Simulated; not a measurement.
**Zr⁺ in [Kr] 4d2 5s1: an all-electron calculation**

What are the levels of the zirconium ion Zr+, how large are its shells, and how does its energy divide?

Program: a radial shooting solver on a logarithmic mesh, Libxc functionals. Level of theory: non-relativistic Kohn-Sham, r2SCAN, spin-polarised, spherical densities, point nucleus; open shells are filled with parallel spins first. These are calculated values, not measurements, unless marked.

**What was measured.**

NIST reports: ionisation energy of Zr⁺ 13.13 eV.

The results are compared with them further down.

### Step 1. The system

| Item | Value |
| --- | --- |
| element | zirconium (Z = 40) |
| charge | +1 |
| electrons | 39 |
| configuration | [Kr] 4d2 5s1 |

The outer shells:

Zr⁺
```
[Kr] core
4d [↑ ][↑ ][  ][  ][  ]
5s [↑ ]
```

In the logs a row gives level, spin channel, occupation and eigenvalue; Etot, Ekin, Encl (electron-nucleus), Eh (Hartree) and Exc are energies, all in hartree; err is the last residual, it the number of iterations.

### Step 2. The run

Input:

```text
Z 40
configuration [Kr] 4d2 5s1 5p0 6s0
relativity non-relativistic
functional r2scan,r2scan
spin polarised
nucleus point
```

Output:

```text
1s      1   1.0000        -641.89474741
2s      1   1.0000         -88.19494239
2p      1   3.0000         -80.75347557
3s      1   1.0000         -14.79468558
3p      1   3.0000         -11.97511282
3d      1   5.0000          -6.86654514
4s      1   1.0000          -2.24066816
4p      1   3.0000          -1.48488354
4d      1   2.0000          -0.40298407
5s      1   1.0000          -0.38363902
5p      1   0.0000          -0.23971899
6s      1   0.0000          -0.08369568
1s      2   1.0000        -641.89472161
2s      2   1.0000         -88.18569607
2p      2   3.0000         -80.74700960
3s      2   1.0000         -14.79103074
3p      2   3.0000         -11.97032073
3d      2   5.0000          -6.85821141
4s      2   1.0000          -2.18915062
4p      2   3.0000          -1.42477035
4d      2   0.0000          -0.30373065
5s      2   0.0000          -0.25200570
5p      2   0.0000          -0.15378377
6s      2   0.0000          -0.09171208
Etot -3540.6674351958095
Ekin 3538.939678325745
Encl -8422.34717039097
Eh 1455.050396203336
Exc -112.31033933392006
err 7.492550038961494e-07
it 11
```

### Step 3. Orbitals and density

Radial moments (bohr):

```csv
level,occupation,energy (eV),<r>,outermost maximum (interpolated),90 % within,nodes
1s up,1,-17466.8,0.03815,0.0252,0.0679,0
1s down,1,-17466.8,0.03815,0.0252,0.0679,0
2s up,1,-2399.9,0.1672,0.141,0.258,1
2s down,1,-2399.7,0.1672,0.141,0.258,1
2p up,3,-2197.4,0.1437,0.111,0.234,0
2p down,3,-2197.2,0.1437,0.111,0.233,0
3s up,1,-402.58,0.4688,0.418,0.693,2
3s down,1,-402.48,0.4688,0.418,0.693,2
3p up,3,-325.86,0.4664,0.407,0.705,1
3p down,3,-325.73,0.4664,0.407,0.705,1
3d up,5,-186.85,0.4515,0.348,0.724,0
3d down,5,-186.62,0.4514,0.349,0.724,0
4s up,1,-60.972,1.247,1.11,1.82,3
4s down,1,-59.570,1.240,1.10,1.81,3
4p up,3,-40.406,1.385,1.19,2.06,2
4p down,3,-38.770,1.369,1.19,2.03,2
4d up,2,-10.966,2.100,1.57,3.38,1
5s up,1,-10.439,3.435,3.05,4.97,4
4d down,0,-8.265,2.028,1.52,3.30,1
5p up,0,-6.523,4.072,3.60,5.91,3
```

Radial density 4πr²ρ:

```csv
r (bohr),4πr²ρ (e/bohr)
0.00144,1.039
0.00224,2.349
0.00351,5.201
0.00545,10.74
0.00846,20.37
0.0131,33.90
0.0204,46.39
0.0317,48.73
0.0492,42.27
0.0763,48.29
0.119,60.96
0.184,44.54
0.288,40.35
0.447,41.12
0.694,14.54
1.08,9.272
1.67,5.258
2.60,1.323
4.04,0.3850
6.27,0.03121
```

Slater integrals of the outer shells (eV):

```csv
integral,shells,value
F0,"5s, 5s",7.129
F0,"5s, 4d",8.353
G2,"5s, 4d",2.044
F0,"5s, 4p",8.912
G1,"5s, 4p",0.649
F0,"5s, 4s",9.010
G0,"5s, 4s",0.417
F0,"5s, 5p",6.485
G1,"5s, 5p",4.263
F0,"4d, 4d",11.809
```

X-ray form factor f at sin θ/λ (1/Å): 0.05: 38.21, 0.15: 33.81, 0.25: 29.10, 0.4: 23.51, 0.6: 18.60, 1: 11.77, 1.5: 7.14.

### Step 4. Summary of results

```
                        quantity                   value
                    total energy     -3540.66744 hartree
exchange-correlation share of it                  3.17 %
                            −T/E                  0.9995
          highest occupied level       5s up, -10.439 eV
    most extended occupied level  5s up, <r> = 3.43 bohr
 radius at density 0.001 e/bohr³               4.48 bohr
    maxima of the radial density                       4
         ionisation energy, NIST        13.130 (exp.) eV
```

5 principal shells are occupied and 4 maxima appear in the radial density; where shells overlap, one shows as a shoulder or not at all. The ratio −T/E is 0.9995; for a non-relativistic Coulomb system it is 1 up to the kinetic part of correlation. The top level binds by 10.439 eV, 80 % of the NIST ionisation energy of 13.130 eV; the potential of a semilocal functional falls off too fast, so its top eigenvalue is too shallow. Relativity is left out here, which matters for elements this heavy. Open shells are spherical and high-spin; term and fine-structure splittings are not resolved.

Time and hardware: the run behind this took 0.18 s of wall time on one thread (processor not recorded).
